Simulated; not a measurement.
# TaSiAs: one candidate structure, part 2 of 2

Aim: relax TaSiAs from this start, structure reported for this formula (P4/nmm, No. 129), and see where it ends.

DFT PBEsol, scalar-relativistic, plane waves, PAW. Earlier steps stand in the parts before.

### 3 Relaxing cell and atoms

File input.yaml:

```yaml
crystal:
  lattice:
    - [3.499, 0.0, 0.0]
    - [0.0, 3.499, 0.0]
    - [0.0, 0.0, 7.857]
  atoms:
    - { symbol: Ta, position: [0.5, 0.0, 0.256] }
    - { symbol: Ta, position: [0.0, 0.5, 0.744] }
    - { symbol: Si, position: [0.0, 0.0, 0.0] }
    - { symbol: Si, position: [0.5, 0.5, 0.0] }
    - { symbol: As, position: [0.5, 0.0, 0.609] }
    - { symbol: As, position: [0.0, 0.5, 0.391] }
basis:
  ecutwfc: 420
kpoints:
  mp_grid: { grid: [10, 10, 6] }
hamiltonian:
  xc: pbesol
scf:
  occupations: { method: gaussian, width: 0.1 }
output:
  forces: true
  stress: true
  eigenvalues: true
  write_density: true
  write_potential: true
  elf: true
  volumetric_format: npy
relax:
  adjacent_minimum: "off"
  f_tol: 0.01
  max_steps: 80
  cell: { stress_tol: 0.05 }
```

Started as:

```
$ dft run input.yaml --threads 1 --pin off --max-ram 2560MiB --backend cpu --events-out ev --progress --plain --runs-dir out
```

Standard output:

```text
Warning: RAYON_NUM_THREADS=1 ignored (pool sized by the plan → 1); use --threads N
Engine: dft, x86_64-unknown-linux-gnu
Pseudopotentials: kind: paw
Pseudopotential: Ta, paw, valence charge 13, recommended cutoff 420 eV (normal), Ta.paw
Pseudopotential: Si, paw, valence charge 4, recommended cutoff 420 eV (normal), Si.paw
Pseudopotential: As, paw, valence charge 15, recommended cutoff 420 eV (normal), As.paw
Functional definition: PBEsol
  exchange = pbesol_x
  correlation = pbesol_c
Crystal: 6 atoms, lattice volume = 96.193 Å³
Basis set: ecut = 420 eV, 1887 PW (Γ), exchange–correlation on 48×48×108 points (8 copies of the dense FFT grid, shifted against one another)
Bands: 39, of which v1, the nominal top of the filled ones, is band 32 counted from 1 (31 counted from 0)
Symmetry: 16 space group operations
Space group: P4/nmm (ITA 129), of the structure as read, at distance tolerance 4.6e-5 Å
k-points: 84 of 600
Non-local potential: Ta, projectors of the file, l = 0: 3, l = 1: 2, l = 2: 2, l = 3: 1
Non-local potential: Si, projectors of the file, l = 0: 2, l = 1: 2, l = 2: 2
Non-local potential: As, projectors of the file, l = 0: 2, l = 1: 2, l = 2: 3, l = 3: 1
PAW form: soft (Blöchl's): semilocal exchange-correlation on the pseudo side does not see the compensation charge
PAW frozen core: Ta, regenerated for the run's functional, and the local potential with it (the file was generated under x = pbe(κ = 0.804, μ = 0.2195149727645171), c = pbe(β = 0.06672455060314922))
PAW frozen core: Si, regenerated for the run's functional, and the local potential with it (the file was generated under x = pbe(κ = 0.804, μ = 0.2195149727645171), c = pbe(β = 0.06672455060314922))
PAW frozen core: As, regenerated for the run's functional, and the local potential with it (the file was generated under x = pbe(κ = 0.804, μ = 0.2195149727645171), c = pbe(β = 0.06672455060314922))
PAW one-centre angular grid: Ta, 590 points (default); XC on 64 Gauss nodes
PAW one-centre angular grid: Si, 110 points (default); XC on 64 Gauss nodes
PAW one-centre angular grid: As, 590 points (default); XC on 64 Gauss nodes
Initial density: superposition of atomic densities (neutral atoms: chi_scale 0, normalization atom), corrected by the library's trained network
Initial wavefunctions: pseudopotential atomic-orbital guess
Functional: x = pbesol(κ = 0.804, μ = 0.12345679012345678), c = pbesol(β = 0.046)
SCF iter   1: F=—  HF=-30485.580598 eV  |F-HF|=—  |Δ(HF+E_count)|=         —  Δρ=4.98e-3  dr2=7.42e-2  ethr=1.77e-3  ⟨swp⟩=6.2  Hψ=13539  notcnv=0
preconditioner: auto → Kerker (q_TF=auto, 2.549 Å⁻¹)  [metal: Δε(μ)=0.006 eV  Ē_g=7.620 eV  σ=0.100 eV  W_gap=0.03  n_scr=30 (ndim 8)  ℏωp=20.0 eV  f_vac=0.000  D(μ)=1.70/eV (n_scr^D=4)]
SCF iter   2: F=—  HF=-30485.576352 eV  |F-HF|=—  |Δ(HF+E_count)|=   4.25e-3  Δρ=2.79e-3  dr2=2.40e-2  ethr=1.16e-4  ⟨swp⟩=1.0  Hψ=3949  notcnv=0
SCF iter   3: F=—  HF=-30485.574537 eV  |F-HF|=—  |Δ(HF+E_count)|=   1.82e-3  Δρ=5.81e-4  dr2=1.76e-3  ethr=3.76e-5  ⟨swp⟩=2.0  Hψ=3549  notcnv=0
SCF iter   4: F=—  HF=-30485.574234 eV  |F-HF|=—  |Δ(HF+E_count)|=   3.03e-4  Δρ=2.46e-4  dr2=1.87e-4  ethr=2.75e-6  ⟨swp⟩=2.3  Hψ=5552  notcnv=0
SCF iter   5: F=—  HF=-30485.574209 eV  |F-HF|=—  |Δ(HF+E_count)|=   2.53e-5  Δρ=1.20e-4  dr2=1.09e-5  ethr=2.92e-7  ⟨swp⟩=2.4  Hψ=5682  notcnv=0
SCF iter   6: F=—  HF=-30485.574306 eV  |F-HF|=—  |Δ(HF+E_count)|=   9.71e-5  Δρ=2.62e-5  dr2=8.39e-7  ethr=1.70e-8  ⟨swp⟩=2.0  Hψ=5589  notcnv=0
SCF iter   7: F=—  HF=-30485.574306 eV  |F-HF|=—  |Δ(HF+E_count)|=   1.75e-7  Δρ=6.34e-6  dr2=1.59e-7  ethr=1.56e-10  ⟨swp⟩=13.0  Hψ=22810  notcnv=0
SCF iter   8: F=-30485.574306 eV  HF=-30485.574306 eV  |F-HF|=1.03e-9  |Δ(HF+E_count)|=   1.66e-8  Δρ=1.39e-6  dr2=2.49e-9  ethr=1.56e-10  ⟨swp⟩=7.8  Hψ=18151  notcnv=0
SCF 1 converged in 8 iterations: F = -30485.574306 eV  dr2 = 2.49e-9
relax step   1: F+E_penalty+E_count = -30485.57430592 eV  Δ(F+E_penalty+E_count) = +0.000e0 eV  max|allowed force component| = 1.699e-1 eV/Å  Δτ_max = 0.0000 Å  P = -2.456 GPa  Ω = 96.193 Å³  (8 SCF iters, dr2 threshold 1.00e-7 eV, accepted)
Crystal: 6 atoms, lattice volume = 94.044 Å³
Basis set: ecut = 420 eV, 1831 PW (Γ), exchange–correlation on 48×48×108 points (8 copies of the dense FFT grid, shifted against one another)
Initial density: handed on by an earlier stage of this run
Initial wavefunctions: those handed on with the density
iter 1 solved again at ethr=1.17e-4 eV; its pass at ethr=3.10e-3 eV (dr2=7.49e-2 eV) is discarded
SCF iter   1: F=—  HF=-30485.594231 eV  |F-HF|=—  |Δ(HF+E_count)|=         —  Δρ=3.84e-3  dr2=7.46e-2  ethr=1.17e-4  ⟨swp⟩=1.0  Hψ=15077  notcnv=0
preconditioner: auto → Kerker (q_TF=auto, 2.559 Å⁻¹)  [metal: Δε(μ)=0.077 eV  Ē_g=7.756 eV  σ=0.100 eV  W_gap=0.40  n_scr=30 (ndim 8)  ℏωp=20.3 eV  f_vac=0.000  D(μ)=1.18/eV (n_scr^D=2)]
SCF iter   2: F=—  HF=-30485.586790 eV  |F-HF|=—  |Δ(HF+E_count)|=   7.44e-3  Δρ=1.99e-3  dr2=2.70e-2  ethr=1.17e-4  ⟨swp⟩=1.1  Hψ=3286  notcnv=0
SCF iter   3: F=—  HF=-30485.583138 eV  |F-HF|=—  |Δ(HF+E_count)|=   3.65e-3  Δρ=5.26e-4  dr2=1.78e-3  ethr=4.21e-5  ⟨swp⟩=2.0  Hψ=3639  notcnv=0
SCF iter   4: F=—  HF=-30485.582853 eV  |F-HF|=—  |Δ(HF+E_count)|=   2.85e-4  Δρ=2.62e-4  dr2=1.07e-4  ethr=2.79e-6  ⟨swp⟩=2.0  Hψ=5792  notcnv=0
SCF iter   5: F=—  HF=-30485.582883 eV  |F-HF|=—  |Δ(HF+E_count)|=   3.05e-5  Δρ=1.05e-4  dr2=1.72e-5  ethr=1.67e-7  ⟨swp⟩=2.0  Hψ=5771  notcnv=0
SCF iter   6: F=—  HF=-30485.582880 eV  |F-HF|=—  |Δ(HF+E_count)|=   3.73e-6  Δρ=2.37e-5  dr2=6.80e-7  ethr=2.69e-8  ⟨swp⟩=2.1  Hψ=4058  notcnv=0
SCF iter   7: F=-30485.582880 eV  HF=-30485.582880 eV  |F-HF|=8.44e-9  |Δ(HF+E_count)|=   1.14e-7  Δρ=4.40e-6  dr2=2.03e-8  ethr=9.37e-10  ⟨swp⟩=10.1  Hψ=24107  notcnv=0
SCF 2 converged in 7 iterations: F = -30485.582880 eV  dr2 = 2.03e-8
relax step   2: F+E_penalty+E_count = -30485.58287962 eV  Δ(F+E_penalty+E_count) = -8.574e-3 eV  max|allowed force component| = 1.199e-1 eV/Å  Δτ_max = 0.0273 Å  P = +1.684 GPa  Ω = 94.044 Å³  energy of the carried Pulay correction = +5.445e-4 eV  (7 SCF iters, dr2 threshold 6.00e-7 eV, accepted)
Crystal: 6 atoms, lattice volume = 94.790 Å³
Basis set: ecut = 420 eV, 1847 PW (Γ), exchange–correlation on 48×48×108 points (8 copies of the dense FFT grid, shifted against one another)
iter 1 solved again at ethr=8.52e-6 eV; its pass at ethr=3.10e-3 eV (dr2=5.45e-3 eV) is discarded
SCF iter   1: F=—  HF=-30485.590151 eV  |F-HF|=—  |Δ(HF+E_count)|=         —  Δρ=1.58e-3  dr2=5.82e-3  ethr=8.52e-6  ⟨swp⟩=2.0  Hψ=14392  notcnv=0
preconditioner: auto → Kerker (q_TF=auto, 2.555 Å⁻¹)  [metal: Δε(μ)=0.042 eV  Ē_g=7.736 eV  σ=0.100 eV  W_gap=0.22  n_scr=26 (ndim 8)  ℏωp=20.2 eV  f_vac=0.000  D(μ)=1.63/eV (n_scr^D=4)]
SCF iter   2: F=—  HF=-30485.589320 eV  |F-HF|=—  |Δ(HF+E_count)|=   8.31e-4  Δρ=8.25e-4  dr2=1.78e-3  ethr=8.52e-6  ⟨swp⟩=1.7  Hψ=3369  notcnv=0
SCF iter   3: F=—  HF=-30485.588959 eV  |F-HF|=—  |Δ(HF+E_count)|=   3.61e-4  Δρ=2.18e-4  dr2=1.88e-4  ethr=2.78e-6  ⟨swp⟩=2.5  Hψ=5063  notcnv=0
SCF iter   4: F=—  HF=-30485.589002 eV  |F-HF|=—  |Δ(HF+E_count)|=   4.29e-5  Δρ=7.80e-5  dr2=9.50e-6  ethr=2.94e-7  ⟨swp⟩=2.0  Hψ=5796  notcnv=0
SCF iter   5: F=—  HF=-30485.588999 eV  |F-HF|=—  |Δ(HF+E_count)|=   3.06e-6  Δρ=3.55e-5  dr2=1.23e-6  ethr=1.48e-8  ⟨swp⟩=2.0  Hψ=5787  notcnv=0
SCF iter   6: F=-30485.588998 eV  HF=-30485.588998 eV  |F-HF|=2.53e-8  |Δ(HF+E_count)|=   2.35e-7  Δρ=6.95e-6  dr2=5.82e-8  ethr=9.37e-10  ⟨swp⟩=10.0  Hψ=23385  notcnv=0
SCF 3 converged in 6 iterations: F = -30485.588998 eV  dr2 = 5.82e-8
relax step   3: F+E_penalty+E_count = -30485.58899838 eV  Δ(F+E_penalty+E_count) = -6.119e-3 eV  max|allowed force component| = 4.853e-2 eV/Å  Δτ_max = 0.0183 Å  P = +0.073 GPa  Ω = 94.790 Å³  energy of the carried Pulay correction = +3.542e-4 eV  (6 SCF iters, dr2 threshold 6.00e-7 eV, accepted)
[... 10 lines left out ...]
relax step   4: F+E_penalty+E_count = -30485.58932538 eV  Δ(F+E_penalty+E_count) = -3.270e-4 eV  max|allowed force component| = 7.828e-2 eV/Å  Δτ_max = 0.0081 Å  P = +0.056 GPa  Ω = 94.817 Å³  energy of the carried Pulay correction = +3.473e-4 eV  (6 SCF iters, dr2 threshold 3.13e-7 eV, accepted)
[... 10 lines left out ...]
relax step   5: F+E_penalty+E_count = -30485.58967636 eV  Δ(F+E_penalty+E_count) = -3.510e-4 eV  max|allowed force component| = 3.167e-3 eV/Å  Δτ_max = 0.0029 Å  P = -0.046 GPa  Ω = 94.880 Å³  energy of the carried Pulay correction = +3.313e-4 eV  (5 SCF iters, dr2 threshold 3.83e-7 eV, accepted)
[... 8 lines left out ...]
relax step   6: F+E_penalty+E_count = -30485.58968825 eV  Δ(F+E_penalty+E_count) = -1.189e-5 eV  max|allowed force component| = 2.377e-4 eV/Å  Δτ_max = 0.0001 Å  P = +0.001 GPa  Ω = 94.853 Å³  energy of the carried Pulay correction = +3.381e-4 eV  (4 SCF iters, dr2 threshold 8.26e-9 eV, accepted)
Initial wavefunctions: pseudopotential atomic-orbital guess (no wavefunctions were taken with the density)
iter 1 solved again at ethr=6.69e-7 eV; its pass at ethr=3.10e-3 eV (dr2=4.28e-4 eV) is discarded
SCF iter   1: F=—  HF=-30485.589294 eV  |F-HF|=—  |Δ(HF+E_count)|=         —  Δρ=1.62e-5  dr2=3.41e-8  ethr=6.69e-7  ⟨swp⟩=2.6  Hψ=20451  notcnv=0
eigensolver tolerance schedule: the retry pair's looser diagonalisation over-reported the residual by 12542.46 of it (diagonalisation noise at an unbounded share of the residual, at the tolerance the schedule requests for it); recorded, not acted on — ethr = c·dr2/N_el stays at c = 1.0e-1
preconditioner: auto → Kerker (q_TF=auto, 2.555 Å⁻¹)  [metal: Δε(μ)=0.028 eV  Ē_g=7.723 eV  σ=0.100 eV  W_gap=0.15  n_scr=30 (ndim 8)  ℏωp=20.2 eV  f_vac=0.000  D(μ)=1.52/eV (n_scr^D=4)]
SCF iter   2: F=—  HF=-30485.589377 eV  |F-HF|=—  |Δ(HF+E_count)|=   8.38e-5  Δρ=9.31e-6  dr2=2.42e-8  ethr=5.33e-11  ⟨swp⟩=3.1  Hψ=6971  notcnv=0
SCF iter   3: F=—  HF=-30485.589377 eV  |F-HF|=—  |Δ(HF+E_count)|=   5.61e-9  Δρ=4.17e-6  dr2=6.51e-9  ethr=3.79e-11  ⟨swp⟩=1.0  Hψ=3276  notcnv=0
SCF iter   4: F=—  HF=-30485.589377 eV  |F-HF|=—  |Δ(HF+E_count)|=  3.49e-10  Δρ=4.67e-7  dr2=3.64e-10  ethr=1.02e-11  ⟨swp⟩=2.4  Hψ=5976  notcnv=0
SCF iter   5: F=-30485.589377 eV  HF=-30485.589377 eV  |F-HF|=4.37e-11  |Δ(HF+E_count)|=  3.64e-11  Δρ=1.37e-7  dr2=5.18e-11  ethr=1.00e-12  ⟨swp⟩=4.9  Hψ=17302  notcnv=0
SCF 7 converged in 5 iterations: F = -30485.589377 eV  dr2 = 5.18e-11
relax step   7: F+E_penalty+E_count = -30485.58937742 eV  Δ(F+E_penalty+E_count) = +3.108e-4 eV  max|allowed force component| = 2.272e-4 eV/Å  Δτ_max = 0.0000 Å  P = -0.003 GPa  Ω = 94.853 Å³  stress off target by 4.37e-3 GPa  SCF on the basis re-selected at this cell (its energy is not comparable with the rows above)  (5 SCF iters)
basis re-selected at this cell: Δ(F+E_penalty+E_count) = +3.108e-4 eV, ΔP = -0.004 GPa vs the last step (what re-selecting the basis moved, of the pressure what is left beyond the Pulay correction that the steps carried, after the strain that the cell walked since its last selection, with what the two solves' SCF thresholds leave and, on support functions, any second-order correction that the steps lacked; it is no measure of the basis error at this ecutwfc). This SCF's stress stands 4.37e-3 GPa from its target on what of the cell is left free (relax.cell.stress_tol is 5.00e-2 GPa) and its largest allowed force component is 2.27e-4 eV/Å (relax.f_tol is 1.00e-2 eV/Å): within both
SCF converged after 5 iterations
Free energy (F): -30485.589377 eV
Harris-Foulkes:  -30485.589377 eV  (|F-HF|=4.37e-11)
Internal energy: -30485.581769 eV  (E = F + TS)
E sigma→0 (E₀):  -30485.585573 eV
Entropy (-TS):   -0.007608 eV (-1.268 meV/atom)
Fermi energy:    15.788823 eV
--- Per-component energies (eV) ---
  E_band       = -546.465132
  E_kinetic    = 1031.838791
  E_local      = -5406.879056  (includes V_loc(G=0)·N_el)
  E_nonlocal   = -1248.798157
  E_hartree    = 2761.833253
  E_xc         = -707.633231
  E_vxc        = -669.022247  (∫ρ·V_xc dr)
  E_paw        = -21131.441100  (= ΣΔE_a)
  E_vpaw       = 222.728418  (= ΣTr[D̂ρ^β])
  E_aug_tail   = 0.000320  (compensation charges beyond the density's cutoff)
  E_ewald      = -5786.925861
  E_core_change = 2.423272  (= ΣΔE_core)
  E_smearing   = -0.007608  (= −TS)
  E_closure    = -0.000000  (closes the sum)
  Σ components = -30485.589377   (vs F -30485.589377, Δ=0.00e0)
--- Forces (eV/Å), atoms counted from 1 ---
  atom   1  Ta     0.00000000     0.00000000     0.00020796
  atom   2  Ta    -0.00000000     0.00000000    -0.00020796
  atom   3  Si     0.00000000     0.00000000    -0.00000000
  atom   4  Si    -0.00000000     0.00000000     0.00000000
  atom   5  As     0.00000000     0.00000000     0.00022717
  atom   6  As    -0.00000000     0.00000000    -0.00022717
  max |Σ_I F_I| component: 3.50e-18 eV/Å
--- Stress (GPa, compression-positive) ---
       -0.004365      -0.000000       0.000000
       -0.000000      -0.004365       0.000000
        0.000000       0.000000       0.000521
  P = ⅓ Tr σ = -0.0027 GPa (-0.027 kbar)
--- Band table (eV; the first three rows and the last of 84) ---
  k-point 0: bands = ["-52.2977", "-52.2975", "-20.0794", "-20.0719", "-20.0690", "-20.0690", "-20.0609", "-20.0547", "-20.0547", "-20.0528", "-20.0491", "-20.0482", "-18.8623", "-18.8288", "-18.8288", "-18.8219", "-18.8219", "-18.8198", "1.4209", "3.5670", "4.3313", "10.3284", "10.7344", "11.9132", "12.1336", "12.1336", "12.8648", "13.5157", "13.5157", "14.6841", "15.2984", "15.2984", "16.2281", "16.8917", "17.1357", "17.1507", "17.6973", "17.6973", "19.6806"]
  k-point 1: bands = ["-52.2977", "-52.2975", "-20.0794", "-20.0719", "-20.0690", "-20.0690", "-20.0609", "-20.0547", "-20.0547", "-20.0528", "-20.0491", "-20.0482", "-18.8601", "-18.8286", "-18.8286", "-18.8221", "-18.8221", "-18.8219", "1.4783", "3.2563", "4.6433", "9.7593", "11.3911", "11.9367", "12.1780", "12.1780", "12.8196", "13.3719", "13.3719", "14.8562", "15.4929", "15.4929", "15.8148", "16.9053", "17.1201", "17.2649", "17.6170", "17.6170", "18.9128"]
  k-point 2: bands = ["-52.2977", "-52.2976", "-20.0795", "-20.0719", "-20.0690", "-20.0690", "-20.0609", "-20.0547", "-20.0547", "-20.0528", "-20.0491", "-20.0482", "-18.8550", "-18.8282", "-18.8282", "-18.8270", "-18.8225", "-18.8225", "1.6251", "2.8217", "5.0614", "9.2129", "11.9908", "12.2120", "12.2940", "12.2940", "12.7236", "13.0971", "13.0971", "14.8386", "15.4798", "15.8913", "15.8913", "16.9412", "17.0804", "17.4035", "17.4035", "17.5269", "17.8719"]
  k-point 83: bands = ["-52.2901", "-52.2901", "-20.0836", "-20.0836", "-20.0794", "-20.0794", "-20.0622", "-20.0622", "-20.0504", "-20.0504", "-20.0428", "-20.0428", "-18.9402", "-18.9402", "-18.9330", "-18.9330", "-18.7986", "-18.7986", "4.7868", "4.7868", "7.9391", "7.9391", "8.7746", "8.7746", "9.5627", "9.5627", "12.8323", "12.8323", "12.9834", "12.9834", "13.0514", "13.0514", "16.6013", "16.6013", "18.6558", "18.6558", "18.8809", "18.8809", "19.6611"]
--- Relaxed structure (6 steps of the walk, 6 accepted, 1 SCFs on fresh bases) ---
  F+E_penalty+E_count = -30485.58937742 eV   max|allowed force component| = 2.272e-4 eV/Å   (the final SCF, on the basis selected at the relaxed cell)
  cell:  # Å, volume = 94.8530 Å³
    - [3.4777868941275933, 5.699121584333309e-34, 0.0]
    - [5.699121584333309e-34, 3.4777868941275933, 0.0]
    - [0.0, 0.0, 7.8423334356831855]
  atoms:
    - { symbol: Ta, position: [0.49999999999999994, -5.912746663181649e-37, 0.25467998982270473] }
    - { symbol: Ta, position: [4.586858017498415e-36, 0.49999999999999994, 0.7453200101772954] }
    - { symbol: Si, position: [7.596983591481752e-36, 5.912746663181554e-37, 4.902456266735996e-34] }
    - { symbol: Si, position: [0.49999999999999994, 0.49999999999999994, -2.9414737600415977e-34] }
    - { symbol: As, position: [0.49999999999999994, 2.956373331590771e-36, 0.6108846367802532] }
    - { symbol: As, position: [-1.0678778821988502e-35, 0.49999999999999994, 0.3891153632197469] }
```

Wall time 2.1 min (1 thread of Intel Xeon Platinum 8259CL at 2.50GHz (Skylake/Cascade Lake), shared host); peak memory 0.6 GiB.

The steps of the relaxation:

| step | energy from step 1 (eV/cell) | largest force component (eV/Å) | pressure (GPa) | volume (Å³) |
| --- | --- | --- | --- | --- |
| 1 | 0.0000 | 0.1699 | -2.46 | 96.19 |
| 2 | -0.0086 | 0.1199 | 1.68 | 94.04 |
| 3 | -0.0147 | 0.0485 | 0.07 | 94.79 |
| 4 | -0.0150 | 0.0783 | 0.06 | 94.82 |
| 5 | -0.0154 | 0.0032 | -0.05 | 94.88 |
| 6 | -0.0154 | 0.0002 | 0.00 | 94.85 |
| 7 | -0.0151 | 0.0002 | 0.00 | 94.85 |

Step 1 is the start. Step 7 repeats the geometry before it on a plane-wave basis chosen anew for that cell, so its energy need not be comparable with the rows above.

|  | before | after | change |
| --- | --- | --- | --- |
| a (Å) | 3.499 | 3.478 | -0.6 % |
| b (Å) | 3.499 | 3.478 | -0.6 % |
| c (Å) | 7.857 | 7.842 | -0.2 % |
| volume (Å³/atom) | 16.03 | 15.81 | -1.4 % |
| shortest distance (Å) | 2.474 | 2.459 | -0.6 % |
| space group (0.01 Å) | P4/nmm | P4/nmm | same |

Forces and stress were held to the start's 16 operations: a distortion of lower symmetry was not tested.

Density in a lattice plane of the grid's cell (edges 3.48 and 7.84 Å, at 0.000 of the third edge), which holds Ta and Si and As.

Values in e/Å³, 12 rows by 6 columns:
```
 0.39  0.35  0.16  0.10  0.16  0.35
 0.28  0.21  0.12  0.09  0.12  0.21
 0.18  0.20  0.27  0.32  0.27  0.20
 0.18  0.33  1.49  9.76  1.49  0.33
 0.13  0.29  2.70 23.54  2.70  0.29
 0.08  0.15  0.44  0.78  0.44  0.15
 0.13  0.15  0.25  0.36  0.25  0.15
 0.18  0.23  1.38  3.24  1.38  0.23
 0.18  0.30  3.54  3.10  3.54  0.30
 0.28  0.32  1.12  2.59  1.12  0.32
 0.39  0.47  0.35  0.28  0.35  0.47
 0.05  0.32  0.28  0.18  0.28  0.32
```
Columns run along the first of these edges and rows up along the second, over one cell in 6 and 12 even steps from the bottom left corner. Atoms in the plane (fractional): Ta at (0.50, 0.25), Si at (0.00, 0.00), As at (0.50, 0.61).

ELF in the same plane.

Ten even steps from ' ' (0.00) to '@' (0.78):
```
----++==::..::==++--
@@@@##--..  ..--##@@
@@%%**::..  ..::**%%
**++==::::::::::==++
====++****++****++==
==++%%%%##**##%%%%++
--**%%##==::==##%%**
::==####::--::####==
  ::++##**==**##++::
  ..--##%%@@%%##--..
  ..::++%%%%%%++::..
::::::::::::::::::::
----..--**%%**--..--
==::::##%%++%%##::::
==::::%%++  ++%%::::
**==::**@@##@@**::==
@@%%++--==**==--++%%
@@@@@@**::..::**@@@@
--++%%%%++--++%%%%++
**::++**==::==**++::
```
Columns run along the first of these edges and rows up along the second, over one cell in 10 and 20 even steps from the bottom left corner. Atoms in the plane (fractional): Ta at (0.50, 0.25), Si at (0.00, 0.00), As at (0.50, 0.61).

Both are smooth fields of the valence electrons: close to the nuclei they are not physical.

Maxima of ELF outside the ion cores: 0.79 beside Si, off the lines to its neighbours, 1.0 Å from Si; 0.79 on the Si–Ta line, 1.0 Å from Si; 0.75 on the As–Ta line, 1.1 Å from As.

### 4 Changed: mp_grid.grid [15, 15, 9]

File input.yaml:

```yaml
crystal:
  lattice:
    - [3.4777868941, 0.0, 0.0]
    - [0.0, 3.4777868941, 0.0]
    - [0.0, 0.0, 7.8423334357]
  atoms:
    - { symbol: Ta, position: [0.5, 0.0, 0.2546799898] }
    - { symbol: Ta, position: [0.0, 0.5, 0.7453200102] }
    - { symbol: Si, position: [0.0, 0.0, 0.0] }
    - { symbol: Si, position: [0.5, 0.5, 0.0] }
    - { symbol: As, position: [0.5, 0.0, 0.6108846368] }
    - { symbol: As, position: [0.0, 0.5, 0.3891153632] }
basis:
  ecutwfc: 420
kpoints:
  mp_grid: { grid: [15, 15, 9] }
hamiltonian:
  xc: pbesol
scf:
  occupations: { method: gaussian, width: 0.1 }
output:
  forces: true
  eigenvalues: true
  stress: true
```

Started as:

```
$ dft run input.yaml --threads 1 --pin off --max-ram 2560MiB --backend cpu --events-out ev --progress --plain --runs-dir out
```

Standard output, shortened:

```text
Warning: RAYON_NUM_THREADS=1 ignored (pool sized by the plan → 1); use --threads N
[...]
[... 5 set-up lines as earlier in the session ...]
[...]
Crystal: 6 atoms, lattice volume = 94.853 Å³
[...]
  atom   3  Si     0.00000000     0.00000000     0.00000000
  atom   4  Si     0.00000000     0.00000000     0.00000000
  atom   5  As     0.00000000     0.00000000    -0.03194912
  atom   6  As     0.00000000     0.00000000     0.03194912
[...]
--- Stress (GPa, compression-positive) ---
        0.026853       0.000000       0.000000
        0.000000       0.026853       0.000000
        0.000000       0.000000       0.102812
  P = ⅓ Tr σ = 0.0522 GPa (0.522 kbar)
--- Band table (eV; the first three rows and the last of 180) ---
[...]
```

It took 35 s on 1 thread of Intel Xeon Platinum 8259CL at 2.50GHz (Skylake/Cascade Lake), shared host; peak memory 0.76 GiB.

| run | ending | energy change | pressure (GPa) | gap (eV) | force (eV/Å) | cycles | time |
| --- | --- | --- | --- | --- | --- | --- | --- |
| step 3 | converged | 0 | 0.0 | 0.00 | 0.00 | - | 2.1 min |
| variant | converged | +0.2 meV/atom | 0.1 | 0.00 | 0.03 | 8 | 35 s |

Changing the k-point mesh moves the energy by +0.2 meV/atom, and the largest force goes from 0.00 to 0.03 eV/Å. The energy is not variational in the mesh, so the sign tells nothing.

### 5 Results

This closing draws on all 2 parts. Changes of volume or cell count from the first structure of part 1.

Formation energies count from the elements, computed with the same settings in runs not shown here.

| quantity | value |
| --- | --- |
| cell | a = 3.478 Å, b = 3.478 Å, c = 7.842 Å, α = 90.00°, β = 90.00°, γ = 90.00° |
| space group | P4/nmm (No. 129) |
| volume | 15.81 Å³/atom |
| gap on the mesh | none (metal) |
| formation energy from the elements | -0.594 eV/atom |

In words: The space group stayed P4/nmm, and from the first guess the volume went from 16.03 to 15.81 Å³/atom. With -0.59 eV/atom it lies under the elements, which doesn't yet make it stable against other compounds of them. Spin-orbit coupling is left out for Ta.
